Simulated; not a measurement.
Si2Ru: the effect of functional

Si2Ru:

```
Ru Si
1.0
     0.00000    2.86011    2.86011
     2.86011    0.00000    2.86011
     2.86011    2.86011    0.00000
Ru Si
1 2
Direct
  0.00000 0.00000 0.00000
  0.75000 0.75000 0.75000
  0.25000 0.25000 0.25000
```

The cell comes from a database or a generator and needn't be the stable form of this composition.

The cell isn't the ideal one: volume scaled by 1.02.

Alike in all runs:

```yaml
Program: an electronic-structure code
Task: single point
Potentials_or_basis: all-electron LAPW, scalar-relativistic
Cutoff: 241 eV (chosen from the basis error)
Basis_error_allowed: 0.002 eV/atom
k_mesh: 8 × 8 × 8
Occupations: fermi-dirac, width 0.05 eV
Spin: no spin polarisation
```

One run gave: pressure -7.3 GPa. Which functional did it use?
A. r2SCAN
B. LDA
C. PBEsol

A.

```csv
functional,pressure (GPa)
LDA,-10.4
PBEsol,-7.9
r2SCAN,-7.3
```

Time and hardware: 3 timed runs behind this (inputs of 3 atoms) took 7.6 to 10 s of wall time each, on 2 threads of Arm Neoverse N1. The hosts were shared, and the program was a development build.
